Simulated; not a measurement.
# C₄H₉ClGeO: single points with varied inputs, part 2 of 2

Gaussian basis; the settings change from run to run. The steps go on from the part before.

**7. B2GP-PLYP/def2-TZVPD**

Options: density fitting with def2-universal-jkfit, a point charge of -1.00 e beside it, the search for lower states set to full.

in.yaml

```yaml
crystal:
  periodic: [false, false, false]
  atoms:
    - {symbol: C, position_ang: [-0.378902, -0.728772, -1.151209]}
    - {symbol: C, position_ang: [-0.143652, -0.050216, 0.189091]}
    - {symbol: C, position_ang: [1.331659, 0.246386, 0.407282]}
    - {symbol: C, position_ang: [-0.689482, -0.903574, 1.322232]}
    - {symbol: O, position_ang: [-0.887942, 1.175868, 0.238765]}
    - {symbol: Ge, position_ang: [-1.031850, 2.724144, -0.572558]}
    - {symbol: Cl, position_ang: [0.491890, 2.650418, -2.198122]}
    - {symbol: H, position_ang: [-1.447008, -0.897794, -1.305296]}
    - {symbol: H, position_ang: [0.127262, -1.696460, -1.177433]}
    - {symbol: H, position_ang: [0.003792, -0.118873, -1.970261]}
    - {symbol: H, position_ang: [1.902012, -0.684653, 0.441348]}
    - {symbol: H, position_ang: [1.474190, 0.769121, 1.355751]}
    - {symbol: H, position_ang: [1.729556, 0.863451, -0.399048]}
    - {symbol: H, position_ang: [-1.756681, -1.084783, 1.180669]}
    - {symbol: H, position_ang: [-0.549800, -0.397729, 2.279522]}
    - {symbol: H, position_ang: [-0.175035, -1.866542, 1.359266]}
basis:
  gaussian: {orbitals: def2-TZVPD, fitting: {mean_field: def2-universal-jkfit}, point_charges: [{charge: -1.00, position_ang: [6.043, 0.299, 0.436]}]}
hamiltonian: {xc: {name: B2GP-PLYP}}
scf: {lower_state_search: full}
output: {forces: true}
```

The run is started by

```bash
dft run in.yaml --threads 4 --pin off --events-out ev --progress --plain --max-ram 66560MiB --backend cuda --devices 0, --max-vram 37GiB
```

The program printed, cut to the lines that bear on the results:

```text
Functional definition: B2GP-PLYP
  name "B2GP-PLYP"
  cite "Karton, Tarnopolsky, Lamère, Schatz & Martin, J. Phys. Chem. A 112, 12868 (2008) doi:10.1021/jp801805p"
  cite "Becke, Phys. Rev. A 38, 3098 (1988) doi:10.1103/PhysRevA.38.3098"
  cite "Lee, Yang & Parr, Phys. Rev. B 37, 785 (1988) doi:10.1103/PhysRevB.37.785"
[...]
933 factors; integrals over basis functions are off by at most 8.7e-1 eV
[...]
mean field -75347.56017512 eV, -2768.9717640249 hartree, gradient 2.9e-6 eV, S^2 0.000000; 0 other end points of the search recorded, 0 dependent functions left out
19 core orbitals not correlated: weight in the atoms' cores, before any rotation towards them, 1.000 or more for the frozen orbitals, at most 0.000 for the correlated occupied ones
reference -75347.56033618 eV, -2768.9717699439 hartree; 26, 26 occupied and 324, 324 virtual orbitals, 933 factors
[...]
Atom 6 at     0.491890     2.650418    -2.198122 Å, force    -0.095312     0.061390    -0.022717 eV/Å
Atom 7 at    -1.447008    -0.897794    -1.305296 Å, force     0.043402     0.010747     0.002425 eV/Å
Atom 8 at     0.127262    -1.696460    -1.177433 Å, force    -0.019189     0.105985     0.013725 eV/Å
Atom 9 at     0.003792    -0.118873    -1.970261 Å, force    -0.020849    -0.074642     0.093619 eV/Å
Atom 10 at     1.902012    -0.684653     0.441348 Å, force     0.011780     0.167007    -0.012316 eV/Å
Atom 11 at     1.474190     0.769121     1.355751 Å, force     0.023905    -0.064767    -0.112962 eV/Å
Atom 12 at     1.729556     0.863451    -0.399048 Å, force     0.026521    -0.113959     0.137967 eV/Å
Atom 13 at    -1.756681    -1.084783     1.180669 Å, force     0.046219     0.005806     0.012186 eV/Å
Atom 14 at    -0.549800    -0.397729     2.279522 Å, force     0.007312    -0.045096    -0.093295 eV/Å
Atom 15 at    -0.175035    -1.866542     1.359266 Å, force    -0.023272     0.106696    -0.009842 eV/Å
Dipole moment:     0.195531    -0.270857     0.296211 e Å
```

Run time: 9.5 s. Hardware: 1 × H100 (card shared with other runs) with 4 threads of AMD EPYC 7R13, shared host; peak host memory 1.6 GiB.

Largest force 0.514 eV/Å, dipole 2.14 D.

**8. SVWN5/ANO-RCC-VTZP**

Options: high accuracy.

Edit in.yaml of step 7 so:

```diff
@@ -20,5 +20,5 @@
 basis:
-  gaussian: {orbitals: def2-TZVPD, fitting: {mean_field: def2-universal-jkfit}, point_charges: [{charge: -1.00, position_ang: [6.043, 0.299, 0.436]}]}
-hamiltonian: {xc: {name: B2GP-PLYP}}
-scf: {lower_state_search: full}
+  gaussian: {orbitals: ANO-RCC-VTZP}
+hamiltonian: {xc: {name: SVWN5}}
+accuracy: high
 output: {forces: true}
```

The command is unchanged.

The program printed, cut to the lines that bear on the results:

```text
Functional definition: SVWN5
  name "SVWN5"
  cite "Dirac, Proc. Camb. Phil. Soc. 26, 376 (1930) doi:10.1017/S0305004100016108"
  cite "Slater, Phys. Rev. 81, 385 (1951) doi:10.1103/PhysRev.81.385"
  cite "Vosko, Wilk & Nusair, Can. J. Phys. 58, 1200 (1980) doi:10.1139/p80-159"
[...]
6705 factors; integrals over basis functions are off by at most 4.3e-9 eV
[...]
mean field -75839.19564303 eV, -2787.0390342284 hartree, gradient 4.1e-8 eV, S^2 0.000000; 0 other end points of the search recorded, 0 dependent functions left out
[...]
reference -75839.19565124 eV, -2787.0390345300 hartree; 45, 45 occupied and 308, 308 virtual orbitals, 6705 factors
Total energy: -75839.19565124 eV, -2787.0390345300 hartree
Relativity: scalar
Atom 0 at    -0.378902    -0.728772    -1.151209 Å, force     0.062742     0.254028     0.489921 eV/Å
[...]
Atom 6 at     0.491890     2.650418    -2.198122 Å, force    -0.017002    -0.069209     0.061857 eV/Å
Atom 7 at    -1.447008    -0.897794    -1.305296 Å, force    -0.278709    -0.031975    -0.010850 eV/Å
Atom 8 at     0.127262    -1.696460    -1.177433 Å, force     0.138670    -0.240310     0.022692 eV/Å
Atom 9 at     0.003792    -0.118873    -1.970261 Å, force     0.126847     0.241920    -0.222070 eV/Å
Atom 10 at     1.902012    -0.684653     0.441348 Å, force     0.117908    -0.252250     0.004159 eV/Å
Atom 11 at     1.474190     0.769121     1.355751 Å, force     0.006257     0.130239     0.248696 eV/Å
Atom 12 at     1.729556     0.863451    -0.399048 Å, force     0.068842     0.208772    -0.275402 eV/Å
Atom 13 at    -1.756681    -1.084783     1.180669 Å, force    -0.276313    -0.031464    -0.064077 eV/Å
Atom 14 at    -0.549800    -0.397729     2.279522 Å, force     0.051170     0.154985     0.234042 eV/Å
Atom 15 at    -0.175035    -1.866542     1.359266 Å, force     0.146371    -0.234715    -0.013776 eV/Å
Dipole moment:    -0.109141    -0.238798     0.269068 e Å
```

Wall time 68 s (1 × H100 (card shared with other runs) with 4 threads of AMD EPYC 7R13, shared host); peak host memory 2.5 GiB.

Largest force 0.555 eV/Å, dipole 1.81 D.

**9. PBE0-DH/def2-SVP**

Options: multiplicity 3, high accuracy, the search for lower states set to full.

Edit in.yaml of step 8 so:

```diff
@@ -20,5 +20,7 @@
 basis:
-  gaussian: {orbitals: ANO-RCC-VTZP}
-hamiltonian: {xc: {name: SVWN5}}
+  gaussian: {orbitals: def2-SVP}
+magnetization: {spin_polarized: true, initial_magnetization: 2}
+hamiltonian: {xc: {name: PBE0-DH}}
 accuracy: high
+scf: {lower_state_search: full}
 output: {forces: true}
```

The run is started by

```bash
dft run in.yaml --threads 4 --pin off --events-out ev --progress --plain --max-ram 66560MiB --backend cpu
```

The program printed, cut to the lines that bear on the results:

```text
Functional definition: PBE0-DH
  name "PBE0-DH"
  cite "Brémond & Adamo, J. Chem. Phys. 135, 024106 (2011) doi:10.1063/1.3604569"
  cite "Perdew, Burke & Ernzerhof, Phys. Rev. Lett. 77, 3865 (1996) doi:10.1103/PhysRevLett.77.3865"
[...]
3872 factors; integrals over basis functions are off by at most 2.6e-8 eV
[...]
mean field -75338.96728619 eV, -2768.6559811813 hartree, gradient 3.5e-8 eV, S^2 2.005754; 4 other end points of the search recorded, 0 dependent functions left out
19 core orbitals not correlated: weight in the atoms' cores, before any rotation towards them, 1.000 or more for the frozen orbitals, at most 0.000 for the correlated occupied ones
reference -75338.96728813 eV, -2768.6559812525 hartree; 27, 25 occupied and 119, 121 virtual orbitals, 3872 factors
second order -36.36822340 eV of doubles, -0.00000000 eV of singles
[...]
Atom 6 at     0.491890     2.650418    -2.198122 Å, force    -0.461383     0.520167     0.180796 eV/Å
Atom 7 at    -1.447008    -0.897794    -1.305296 Å, force    -0.141053     0.004387    -0.024765 eV/Å
Atom 8 at     0.127262    -1.696460    -1.177433 Å, force     0.082389    -0.141491    -0.021747 eV/Å
Atom 9 at     0.003792    -0.118873    -1.970261 Å, force     0.041732     0.113015    -0.125123 eV/Å
Atom 10 at     1.902012    -0.684653     0.441348 Å, force     0.099164    -0.132051    -0.006406 eV/Å
Atom 11 at     1.474190     0.769121     1.355751 Å, force     0.008660     0.089213     0.111688 eV/Å
Atom 12 at     1.729556     0.863451    -0.399048 Å, force     0.048882     0.117237    -0.119090 eV/Å
Atom 13 at    -1.756681    -1.084783     1.180669 Å, force    -0.145843    -0.005463    -0.022529 eV/Å
Atom 14 at    -0.549800    -0.397729     2.279522 Å, force     0.011541     0.084158     0.120759 eV/Å
Atom 15 at    -0.175035    -1.866542     1.359266 Å, force     0.090442    -0.120351    -0.023804 eV/Å
Dipole moment:    -0.114846    -0.074309     0.172457 e Å
```

It took 80 s on 4 threads of AMD EPYC 7R13, shared host; peak memory 1.7 GiB.

Largest force 1.616 eV/Å, dipole 1.06 D, ⟨S²⟩ 2.006.

**10. wB97X/cc-pVDZ**

Options: multiplicity 3, the search for lower states set to full.

Edit in.yaml of step 9 so:

```diff
@@ -20,7 +20,5 @@
 basis:
-  gaussian: {orbitals: def2-SVP}
+  gaussian: {orbitals: cc-pVDZ}
 magnetization: {spin_polarized: true, initial_magnetization: 2}
-hamiltonian: {xc: {name: PBE0-DH}}
-accuracy: high
+hamiltonian: {xc: {name: wB97X}}
 scf: {lower_state_search: full}
-output: {forces: true}
```

The command is unchanged.

The program printed, cut to the lines that bear on the results:

```text
Functional definition: wB97X
  name "wB97X"
  cite "Chai & Head-Gordon, J. Chem. Phys. 128, 084106 (2008) doi:10.1063/1.2834918"
  cite "Becke, J. Chem. Phys. 107, 8554 (1997) doi:10.1063/1.475007"
[...]
  # The coefficients of nought are those of the uniform gas.
[...]
      + exact_x_lr(omega)
[...]
      + integral(e_c_pw_opposite_spin*poly(b97_u_opposite, 1, cos1, cos2, cos3, cos4))
1561 factors; integrals over basis functions are off by at most 1.2e-3 eV
477 factors; integrals over basis functions are off by at most 3.5e-6 eV
[...]
mean field -75380.43804495 eV, -2770.1800034558 hartree, gradient 3.7e-5 eV, S^2 2.006674; 6 other end points of the search recorded, 0 dependent functions left out
reference -75380.43801662 eV, -2770.1800024149 hartree; 46, 44 occupied and 114, 116 virtual orbitals, 1561 factors
Total energy: -75380.43801662 eV, -2770.1800024149 hartree
```

Wall time 26 s (4 threads of AMD EPYC 7R13, shared host); peak memory 1.1 GiB.

⟨S²⟩ 2.007.

**11. The runs in one table**

```csv
level,charge,multiplicity,geometry,functions,energy (eV),time
B3LYP5/x2c-TZVPPall,0,1,relaxed,371,-76015.696,6.5 s
r2SCAN0/cc-pVTZ,0,1,relaxed,353,-75383.074,8 s
PBE-QIDH/aug-cc-pVTZ,0,1,shaken,546,-75355.467,13 s
RPA/def2-mTZVP,0,1,relaxed,185,-75315.886,2.2 s
B97M-V/aug-cc-pVDZ,0,1,relaxed,259,-75370.905,61 s
B2GP-PLYP/def2-TZVPD,0,1,"relaxed, point charge",369,-75362.753,9.5 s
SVWN5/ANO-RCC-VTZP,0,1,relaxed,353,-75839.196,68 s
PBE0-DH/def2-SVP,0,3,relaxed,165,-75343.513,80 s
wB97X/cc-pVDZ,0,3,relaxed,160,-75380.438,26 s
```

**12. Summary of results**

This closing draws on all 2 parts.

| quantity | value |
| --- | --- |
| runs | 9 |
| quickest | RPA/def2-mTZVP, 2.2 s |
| slowest | PBE0-DH/def2-SVP, 80 s |
| spread of total energies, same state and geometry | 699.8 eV |
| dipole, same state and geometry | 1.73 to 1.81 D |

What this shows: PBE0-DH/def2-SVP took 36 times as long as RPA/def2-mTZVP. The jobs differ in tasks and options as well as level. Total energies at one charge and spin differ by 700 eV between levels, so only differences within one level mean anything. Some of these runs are scalar-relativistic and others not, which shifts the totals of all-electron atoms past neon by eV; core potentials, where a basis has them, take the core out of the total altogether. At the PBE0-D4/def2-TZVP geometry and in the same state, runs without warnings or point charges leave forces up to 0.59 eV/Å (B97M-V/aug-cc-pVDZ). At that geometry and state the dipole changes by 4 % between the lowest and highest value.
